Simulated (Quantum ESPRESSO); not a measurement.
Crystal: Si.

```xyz
2
Lattice="0.0000 0.0000 2.4664 2.6205 0.0000 0.0000 0.0000 4.5389 0.0000" Properties=species:S:1:pos:R:3 pbc="T T T"
Si    0.0535    4.1271    2.1334
Si    1.2568    2.6812    0.3329
```

This isn't the form of Si at room conditions, which is diamond.

* Program: Quantum ESPRESSO 7.5
* Task: relaxation of the atoms
* Functional: B86bPBE
* Potentials or basis: PseudoDojo 0.4 SR PBEsol stringent
* Cutoff: 490 eV
* Density cutoff: 1959 eV
* k mesh: 11 × 10 × 6
* Occupations: methfessel-paxton, width 0.136 eV
* Spin: no spin polarisation

At the start: volume 14.67 Å³/atom.

Q: Where does the relaxation end?

A: Over 13 steps the energy falls by 1169.5 meV/atom; space group P6/mmm (No. 191, to 0.05 Å).

The path:
| step | energy change (eV) | largest force (eV/Å) |
| --- | --- | --- |
| 1 | 0.0000 | 7.9152 |
| 2 | -1.5285 | 2.6986 |
| 3 | -1.8820 | 1.3771 |
| 4 | -2.0326 | 0.7263 |
| 5 | -2.0963 | 0.6557 |
| 6 | -2.1400 | 0.6318 |
| 7 | -2.1631 | 0.6810 |
| 8 | -2.2018 | 0.6786 |
| 9 | -2.2491 | 0.5991 |
| 10 | -2.3077 | 0.3902 |
| 11 | -2.3384 | 0.0648 |
| 12 | -2.3391 | 0.0022 |
| 13 | -2.3391 | 0.0016 |

Final structure:
```xyz
2
Lattice="0.0000 0.0000 2.4664 2.6205 0.0000 0.0000 0.0000 4.5389 0.0000" Properties=species:S:1:pos:R:3 pbc="T T T"
Si    0.0007    4.5389    2.4663
Si    1.3096    2.2695    0.0001
```

Caveat: the potentials were made for another functional, which shifts forces and pressure.

The B86bPBE relaxation behind this (2 atoms in its input) took 4.5 min of wall time on one thread of Intel Xeon Platinum 8259CL (Skylake/Cascade Lake). The command was `OMP_NUM_THREADS=1 pw.x -in pw.in > pw.out`. The host was shared with other jobs, which can slow a run.
